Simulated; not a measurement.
# The series with 3 electrons, Li to Lr¹⁰⁰⁺

Aim: how levels and radii change as the nucleus grows at a fixed number of electrons, each ion in its NIST ground configuration.

Program: a radial shooting solver on a logarithmic mesh, Libxc functionals. Level of theory: Dirac Kohn-Sham, BLYP, spin-unpolarised, spherical densities, finite nucleus. These are calculated values, not measurements, unless marked.

## 1. Starting point

* electrons: 3
* ions: Li, O⁵⁺, Al¹⁰⁺, Ar¹⁵⁺, V²⁰⁺, Ni²⁵⁺, As³⁰⁺, Sr³⁵⁺, Tc⁴⁰⁺, Cd⁴⁵⁺, I⁵⁰⁺, Ce⁵⁵⁺, Eu⁶⁰⁺, Er⁶⁵⁺, Ta⁷⁰⁺, Pt⁷⁵⁺, Bi⁸⁰⁺, Ra⁸⁵⁺, Np⁹⁰⁺, Cf⁹⁵⁺, Lr¹⁰⁰⁺
* configuration: NIST ground configuration of each

In the logs a row gives level, spin channel, occupation and eigenvalue; Etot, Ekin, Encl (electron-nucleus), Eh (Hartree) and Exc are energies, all in hartree; err is the last residual, it the number of iterations.

## 2. Li, [He] 2s1

The run's settings:

```text
Z 3
configuration [He] 2s1
relativity Dirac
functional b88,lyp
spin unpolarised
j_filling energy
nucleus finite rms 2.444 fm
c 137.035999084
```

Standard output:

```text
1s1/2   1   2.0000          -1.91336642
2s1/2   1   1.0000          -0.10120963
Etot -7.475812131901904
Ekin 7.435001201634186
Encl -17.14112944101644
Eh 4.044141560003803
Exc -1.8138254525234543
err 2.4110442549515314e-11
it 19
```

2s1/2 is the highest filled level (-2.754 eV).

From the orbitals of this run (lengths in bohr):

```csv
level,occupation,energy (eV),<r>,outermost maximum (interpolated),90 % within,nodes
1s1/2,2,-52.065,0.5821,0.360,1.06,0
2s1/2,1,-2.754,3.885,3.04,6.19,1
```

The radial density on a logarithmic grid:

```csv
r (bohr),4πr²ρ (e/bohr)
0.0207,0.06724
0.0285,0.1216
0.0390,0.2130
0.0537,0.3696
0.0739,0.6205
0.102,0.9959
0.140,1.504
0.193,2.091
0.266,2.606
0.366,2.808
0.504,2.500
0.694,1.733
0.948,0.8943
1.31,0.3452
1.80,0.1994
2.48,0.2471
3.41,0.2591
4.70,0.1676
6.47,0.05952
8.91,0.009958
12.3,0.0006431
```

## 3. O⁵⁺, [He] 2s1

The run's settings:

```text
Z 8
configuration [He] 2s1 2p0 3s0 3d0
relativity Dirac
functional b88,lyp
spin unpolarised
j_filling energy
nucleus finite rms 2.6991 fm
c 137.035999084
```

Standard output:

```text
1s1/2   1   2.0000         -24.10930250
2s1/2   1   1.0000          -4.62859678
2p1/2   1   0.0000          -4.19338369
2p3/2   1   0.0000          -4.19021192
3s1/2   1   0.0000          -1.84464816
3d3/2   1   0.0000          -1.64270636
3d5/2   1   0.0000          -1.64251783
Etot -64.22824980450655
Ekin 64.25760861762494
Encl -135.9371375447215
Eh 12.841414786285942
Exc -5.390135663695914
err 4.167856110774512e-10
it 15
```

2s1/2 is the highest filled level (-125.95 eV).

## 4. Al¹⁰⁺, [He] 2s1

The run's settings:

```text
Z 13
configuration [He] 2s1 2p0 3s0 3d0
relativity Dirac
functional b88,lyp
spin unpolarised
j_filling energy
nucleus finite rms 3.061 fm
c 137.035999084
```

Standard output:

```text
1s1/2   1   2.0000         -71.43155387
2s1/2   1   1.0000         -15.44711103
2p1/2   1   0.0000         -14.64884970
2p3/2   1   0.0000         -14.61807260
3s1/2   1   0.0000          -6.53795197
3d3/2   1   0.0000          -6.10171476
3d5/2   1   0.0000          -6.09949400
Etot -177.51774438316224
Ekin 178.23006534369583
Encl -368.41610115143624
Eh 21.63043749962384
Exc -8.962146075045661
err 2.1529848056678527e-09
it 14
```

2s1/2 is the highest filled level (-420.34 eV).

## 5. Ar¹⁵⁺, [He] 2s1

The run's settings:

```text
Z 18
configuration [He] 2s1 2p0 3s0 3d0
relativity Dirac
functional b88,lyp
spin unpolarised
j_filling energy
nucleus finite rms 3.4274 fm
c 137.035999084
```

Standard output:

```text
1s1/2   1   2.0000        -144.06323393
2s1/2   1   1.0000         -32.60528526
2p1/2   1   0.0000         -31.43948609
2p3/2   1   0.0000         -31.30988625
3s1/2   1   0.0000         -14.06877225
3d3/2   1   0.0000         -13.34945094
3d5/2   1   0.0000         -13.33933049
Etot -347.8253404639815
Ekin 350.7863887076603
Encl -716.5348411914186
Eh 30.48482068957838
Exc -12.561708669801549
err 2.949387856605352e-09
it 14
```

Highest occupied level: 2s1/2 at -887.24 eV.

## 6. V²⁰⁺, [He] 2s1

The run's settings:

```text
Z 23
configuration [He] 2s1 2p0 3s0 3d0
relativity Dirac
functional b88,lyp
spin unpolarised
j_filling energy
nucleus finite rms 3.6002 fm
c 137.035999084
```

Standard output:

```text
1s1/2   1   2.0000        -242.30716481
2s1/2   1   1.0000         -56.19455387
2p1/2   1   0.0000         -54.65326912
2p3/2   1   0.0000         -54.27998254
3s1/2   1   0.0000         -24.45671392
3d3/2   1   0.0000         -23.39324785
3d5/2   1   0.0000         -23.36285693
Etot -575.8765674456686
Ekin 584.1457315391502
Encl -1183.255017158287
Eh 39.437066145060626
Exc -16.20434797159242
err 2.3347947569040868e-09
it 14
```

The top filled level is 2s1/2, -1529.1 eV.

## 7. Ni²⁵⁺, [He] 2s1

The run's settings:

```text
Z 28
configuration [He] 2s1 2p0 3s0 3d0
relativity Dirac
functional b88,lyp
spin unpolarised
j_filling energy
nucleus finite rms 3.7757 fm
c 137.035999084
```

Standard output:

```text
1s1/2   1   2.0000        -366.57902290
2s1/2   1   1.0000         -86.34193091
2p1/2   1   0.0000         -84.41426133
2p3/2   1   0.0000         -83.54997127
3s1/2   1   0.0000         -37.73980930
3d3/2   1   0.0000         -36.24606035
3d5/2   1   0.0000         -36.17399433
Etot -862.6580532869993
Ekin 881.3821493836297
Encl -1772.6548546869187
Eh 48.519306264508934
Exc -19.904654248219238
err 1.602235658505775e-09
it 14
```

Highest occupied level: 2s1/2 at -2349.5 eV.

## 8. As³⁰⁺, [He] 2s1

The run's settings:

```text
Z 33
configuration [He] 2s1 2p0 3s0 3d0
relativity Dirac
functional b88,lyp
spin unpolarised
j_filling energy
nucleus finite rms 4.0968 fm
c 137.035999084
```

Standard output:

```text
1s1/2   1   2.0000        -517.41561386
2s1/2   1   1.0000        -123.21263256
2p1/2   1   0.0000        -120.88471231
2p3/2   1   0.0000        -119.14807856
3s1/2   1   0.0000         -53.97200451
3d3/2   1   0.0000         -51.92519408
3d5/2   1   0.0000         -51.77842429
Etot -1209.438637741161
Ekin 1246.532061913376
Encl -2490.0582522626223
Eh 57.765528767398635
Exc -23.677976159313502
err 2.6917753733976897e-09
it 13
```

2s1/2 is the highest filled level (-3352.8 eV).

## 9. Sr³⁵⁺, [He] 2s1

The run's settings:

```text
Z 38
configuration [He] 2s1 2p0 3s0 3d0
relativity Dirac
functional b88,lyp
spin unpolarised
j_filling energy
nucleus finite rms 4.224 fm
c 137.035999084
```

Standard output:

```text
1s1/2   1   2.0000        -695.48833546
2s1/2   1   1.0000        -167.01414958
2p1/2   1   0.0000        -164.26878535
2p3/2   1   0.0000        -161.10912757
3s1/2   1   0.0000         -73.22316953
3d3/2   1   0.0000         -70.45211034
3d5/2   1   0.0000         -70.18331937
Etot -1617.801401834066
Ekin 1684.7601951945167
Encl -3342.233229649938
Eh 67.21279920631859
Exc -27.541166584963207
err 2.4783733961620088e-09
it 13
```

Highest occupied level: 2s1/2 at -4544.7 eV.

## 10. Tc⁴⁰⁺, [He] 2s1

The run's settings:

```text
Z 43
configuration [He] 2s1 2p0 3s0 3d0
relativity Dirac
functional b88,lyp
spin unpolarised
j_filling energy
nucleus finite rms 4.4112 fm
c 137.035999084
```

Standard output:

```text
1s1/2   1   2.0000        -901.61598759
2s1/2   1   1.0000        -218.00104436
2p1/2   1   0.0000        -214.81763415
2p3/2   1   0.0000        -209.47467552
3s1/2   1   0.0000         -95.58003319
3d3/2   1   0.0000         -91.85246105
3d5/2   1   0.0000         -91.39728672
Etot -2089.6746441871846
Ekin 2202.544248160453
Encl -4337.607860666027
Eh 76.90193168602839
Exc -31.51296336763963
err 3.529551723324246e-09
it 13
```

2s1/2 is the highest filled level (-5932.1 eV).

## 11. Cd⁴⁵⁺, [He] 2s1

The run's settings:

```text
Z 48
configuration [He] 2s1 2p0 3s0 3d0
relativity Dirac
functional b88,lyp
spin unpolarised
j_filling energy
nucleus finite rms 4.6087 fm
c 137.035999084
```

Standard output:

```text
1s1/2   1   2.0000       -1136.78669573
2s1/2   1   1.0000        -276.48182959
2p1/2   1   0.0000        -272.83601299
2p3/2   1   0.0000        -264.29317872
3s1/2   1   0.0000        -121.14803347
3d3/2   1   0.0000        -116.15621037
3d5/2   1   0.0000        -115.43038047
Etot -2627.3837676413164
Ekin 2807.9652885513938
Encl -5486.613195099969
Eh 86.87882881594211
Exc -35.61468990868357
err 2.071937336041953e-09
it 13
```

Highest occupied level: 2s1/2 at -7523.5 eV.

## 12. I⁵⁰⁺, [He] 2s1

The run's settings:

```text
Z 53
configuration [He] 2s1 2p0 3s0 3d0
relativity Dirac
functional b88,lyp
spin unpolarised
j_filling energy
nucleus finite rms 4.75 fm
c 137.035999084
```

Standard output:

```text
1s1/2   1   2.0000       -1402.18474803
2s1/2   1   1.0000        -342.82771503
2p1/2   1   0.0000        -338.69087082
2p3/2   1   0.0000        -325.62020831
3s1/2   1   0.0000        -150.05387205
3d3/2   1   0.0000        -143.39781031
3d5/2   1   0.0000        -142.29414954
Etot -3233.7149368360465
Ekin 3511.0882096649584
Encl -6802.1280410715835
Eh 97.19590376777379
Exc -39.8710091971954
err 6.425689795629877e-09
it 13
```

The top filled level is 2s1/2, -9328.8 eV.

## 13. Ce⁵⁵⁺, [He] 2s1

The run's settings:

```text
Z 58
configuration [He] 2s1 2p0 3s0 3d0
relativity Dirac
functional b88,lyp
spin unpolarised
j_filling energy
nucleus finite rms 4.8771 fm
c 137.035999084
```

Standard output:

```text
1s1/2   1   2.0000       -1699.22028227
2s1/2   1   1.0000        -417.48326040
2p1/2   1   0.0000        -412.82251848
2p3/2   1   0.0000        -393.51872083
3s1/2   1   0.0000        -182.44871749
3d3/2   1   0.0000        -173.61642122
3d5/2   1   0.0000        -172.00171103
Etot -3911.986383122538
Ekin 4324.425625539935
Encl -8300.014847210898
Eh 107.91355062480312
Exc -44.31071207637857
err 4.8369351323767985e-09
it 13
```

2s1/2 is the highest filled level (-11360.3 eV).

## 14. Eu⁶⁰⁺, [He] 2s1

The run's settings:

```text
Z 63
configuration [He] 2s1 2p0 3s0 3d0
relativity Dirac
functional b88,lyp
spin unpolarised
j_filling energy
nucleus finite rms 5.1115 fm
c 137.035999084
```

Standard output:

```text
1s1/2   1   2.0000       -2029.56027460
2s1/2   1   1.0000        -500.97904511
2p1/2   1   0.0000        -495.75917535
2p3/2   1   0.0000        -468.05938729
3s1/2   1   0.0000        -218.51205289
3d3/2   1   0.0000        -206.85617716
3d5/2   1   0.0000        -204.56784821
Etot -4666.124390516457
Ekin 5263.471395239243
Encl -9999.729935583553
Eh 119.10168785393978
Exc -48.96753802608674
err 1.789354870401446e-09
it 13
```

The top filled level is 2s1/2, -13632.3 eV.

## 15. Er⁶⁵⁺, [He] 2s1

The run's settings:

```text
Z 68
configuration [He] 2s1 2p0 3s0 3d0
relativity Dirac
functional b88,lyp
spin unpolarised
j_filling energy
nucleus finite rms 5.2516 fm
c 137.035999084
```

Standard output:

```text
1s1/2   1   2.0000       -2395.22027017
2s1/2   1   1.0000        -593.95563641
2p1/2   1   0.0000        -588.13624667
2p3/2   1   0.0000        -549.32079851
3s1/2   1   0.0000        -258.45890250
3d3/2   1   0.0000        -243.16651145
3d5/2   1   0.0000        -240.00915391
Etot -5500.875427822992
Ekin 6348.004263927578
Encl -11925.841713519887
Eh 130.84512322966538
Exc -53.883101460348726
err 1.6473316736301484e-09
it 13
```

Highest occupied level: 2s1/2 at -16162.4 eV.

## 16. Ta⁷⁰⁺, [He] 2s1

The run's settings:

```text
Z 73
configuration [He] 2s1 2p0 3s0 3d0
relativity Dirac
functional b88,lyp
spin unpolarised
j_filling energy
nucleus finite rms 5.3507 fm
c 137.035999084
```

Standard output:

```text
1s1/2   1   2.0000       -2798.59731254
2s1/2   1   1.0000        -697.18286087
2p1/2   1   0.0000        -690.72199639
2p3/2   1   0.0000        -637.38997405
3s1/2   1   0.0000        -302.54566164
3d3/2   1   0.0000        -282.60253648
3d5/2   1   0.0000        -278.34420512
Etot -6421.892369345622
Ekin 7602.933063767349
Encl -14108.962636753029
Eh 143.24484524436167
Exc -59.10764160430335
err 1.8684560230108134e-09
it 13
```

The top filled level is 2s1/2, -18971.3 eV.

## 17. Pt⁷⁵⁺, [He] 2s1

The run's settings:

```text
Z 78
configuration [He] 2s1 2p0 3s0 3d0
relativity Dirac
functional b88,lyp
spin unpolarised
j_filling energy
nucleus finite rms 5.427 fm
c 137.035999084
```

Standard output:

```text
1s1/2   1   2.0000       -3242.57707095
2s1/2   1   1.0000        -811.59439535
2p1/2   1   0.0000        -804.45239781
2p3/2   1   0.0000        -732.36272305
3s1/2   1   0.0000        -351.08043386
3d3/2   1   0.0000        -325.22550930
3d5/2   1   0.0000        -319.59381277
Etot -7435.988774503253
Ekin 9060.164184523026
Encl -16587.873732506814
Eh 156.4242599348316
Exc -64.70348645429632
err 1.8727488588894683e-09
it 13
```

The top filled level is 2s1/2, -22085 eV.

## 18. Bi⁸⁰⁺, [He] 2s1

The run's settings:

```text
Z 83
configuration [He] 2s1 2p0 3s0 3d0
relativity Dirac
functional b88,lyp
spin unpolarised
j_filling energy
nucleus finite rms 5.5211 fm
c 137.035999084
```

Standard output:

```text
1s1/2   1   2.0000       -3730.63248702
2s1/2   1   1.0000        -938.32747741
2p1/2   1   0.0000        -930.47901311
2p3/2   1   0.0000        -834.34416493
3s1/2   1   0.0000        -404.43478163
3d3/2   1   0.0000        -371.10339178
3d5/2   1   0.0000        -363.78135313
Etot -8551.38089875918
Ekin 10760.667130253547
Encl -19411.83471643664
Eh 170.53497965071935
Exc -70.74829222680904
err 1.8079763396089992e-09
it 13
```

Highest occupied level: 2s1/2 at -25533 eV.

## 19. Ra⁸⁵⁺, [He] 2s1

The run's settings:

```text
Z 88
configuration [He] 2s1 2p0 3s0 3d0
relativity Dirac
functional b88,lyp
spin unpolarised
j_filling energy
nucleus finite rms 5.7211 fm
c 137.035999084
```

Standard output:

```text
1s1/2   1   2.0000       -4266.89396106
2s1/2   1   1.0000       -1078.76475203
2p1/2   1   0.0000       -1070.23514730
2p3/2   1   0.0000        -943.44945251
3s1/2   1   0.0000        -463.05587495
3d3/2   1   0.0000        -420.31151641
3d5/2   1   0.0000        -410.93319040
Etot -9777.873988046435
Ekin 12756.30673160605
Encl -22642.604766087825
Eh 185.7615794472073
Exc -77.3375330118674
err 1.70571799590195e-09
it 13
```

Highest occupied level: 2s1/2 at -29355 eV.

## 20. Np⁹⁰⁺, [He] 2s1

The run's settings:

```text
Z 93
configuration [He] 2s1 2p0 3s0 3d0
relativity Dirac
functional b88,lyp
spin unpolarised
j_filling energy
nucleus finite rms 5.7436 fm
c 137.035999084
```

Standard output:

```text
1s1/2   1   2.0000       -4856.91775792
2s1/2   1   1.0000       -1234.71249586
2p1/2   1   0.0000       -1225.54112833
2p3/2   1   0.0000       -1059.80293622
3s1/2   1   0.0000        -527.51893521
3d3/2   1   0.0000        -472.93368632
3d5/2   1   0.0000        -461.07967224
Etot -11128.61636553225
Ekin 15123.264898568077
Encl -26369.636623458886
Eh 202.36634002429435
Exc -84.61098066573636
err 1.6484209845021503e-09
it 13
```

Highest occupied level: 2s1/2 at -33598 eV.

## 21. Cf⁹⁵⁺, [He] 2s1

The run's settings:

```text
Z 98
configuration [He] 2s1 2p0 3s0 3d0
relativity Dirac
functional b88,lyp
spin unpolarised
j_filling energy
nucleus finite rms 5.8435 fm
c 137.035999084
```

Standard output:

```text
1s1/2   1   2.0000       -5506.90890992
2s1/2   1   1.0000       -1408.32155136
2p1/2   1   0.0000       -1398.73370689
2p3/2   1   0.0000       -1183.54148867
3s1/2   1   0.0000        -598.50201930
3d3/2   1   0.0000        -529.06294362
3d5/2   1   0.0000        -514.25554189
Etot -12618.430204175143
Ekin 17952.15890713544
Encl -30698.509821888685
Eh 220.64851131790954
Exc -92.72780073980721
err 2.8241799531526873e-09
it 13
```

2s1/2 is the highest filled level (-38322 eV).

## 22. Lr¹⁰⁰⁺, [He] 2s1

The run's settings:

```text
Z 103
configuration [He] 2s1 2p0 3s0 3d0
relativity Dirac
functional b88,lyp
spin unpolarised
j_filling energy
nucleus finite rms 5.9465 fm
c 137.035999084
```

Standard output:

```text
1s1/2   1   2.0000       -6225.12146283
2s1/2   1   1.0000       -1602.41696754
2p1/2   1   0.0000       -1592.89871949
2p3/2   1   0.0000       -1314.81266218
3s1/2   1   0.0000        -676.88138677
3d3/2   1   0.0000        -588.80349150
3d5/2   1   0.0000        -570.50196761
Etot -14267.015067492428
Ekin 21373.37660960228
Encl -35779.50386853625
Eh 241.0285239661204
Exc -101.91633252457754
err 2.3827915896792703e-09
it 13
```

2s1/2 is the highest filled level (-43604 eV).

## 23. What came out

| ion | E (hartree) | ε(1s1/2) (eV) | ε(2s1/2) (eV) | <r>(2s1/2) (bohr) |
| --- | --- | --- | --- | --- |
| Li | -7.47581 | -52.065 | -2.754 | 3.885 |
| O⁵⁺ | -64.22825 | -656.05 | -125.95 | 0.8951 |
| Al¹⁰⁺ | -177.51774 | -1943.8 | -420.34 | 0.5105 |
| Ar¹⁵⁺ | -347.82534 | -3920.2 | -887.24 | 0.3566 |
| V²⁰⁺ | -575.87657 | -6593.5 | -1529.1 | 0.2734 |
| Ni²⁵⁺ | -862.65805 | -9975.1 | -2349.5 | 0.2211 |
| As³⁰⁺ | -1209.43864 | -14079.6 | -3352.8 | 0.1852 |
| Sr³⁵⁺ | -1617.80140 | -18925.2 | -4544.7 | 0.1588 |
| Tc⁴⁰⁺ | -2089.67464 | -24534 | -5932.1 | 0.1387 |
| Cd⁴⁵⁺ | -2627.38377 | -30934 | -7523.5 | 0.1227 |
| I⁵⁰⁺ | -3233.71494 | -38155 | -9328.8 | 0.1096 |
| Ce⁵⁵⁺ | -3911.9864 | -46238 | -11360.3 | 0.09876 |
| Eu⁶⁰⁺ | -4666.1244 | -55227 | -13632.3 | 0.08954 |
| Er⁶⁵⁺ | -5500.8754 | -65177 | -16162.4 | 0.08159 |
| Ta⁷⁰⁺ | -6421.8924 | -76154 | -18971.3 | 0.07464 |
| Pt⁷⁵⁺ | -7435.9888 | -88235 | -22085 | 0.06848 |
| Bi⁸⁰⁺ | -8551.3809 | -101516 | -25533 | 0.06297 |
| Ra⁸⁵⁺ | -9777.8740 | -116108 | -29355 | 0.05799 |
| Np⁹⁰⁺ | -11128.6164 | -132163 | -33598 | 0.05343 |
| Cf⁹⁵⁺ | -12618.4302 | -149851 | -38322 | 0.04924 |
| Lr¹⁰⁰⁺ | -14267.0151 | -169394 | -43604 | 0.04534 |

**Reading.** Between Li and Lr¹⁰⁰⁺, 2s1/2 binds 15833 times more strongly and its mean radius falls by a factor 85.7. The order of these tabulated levels, which need not hold every outer shell, does not change along the series.

Cost: 21 timed runs behind this took 0.03 to 0.04 s of wall time each (median 0.03 s), on one thread (processor not recorded).
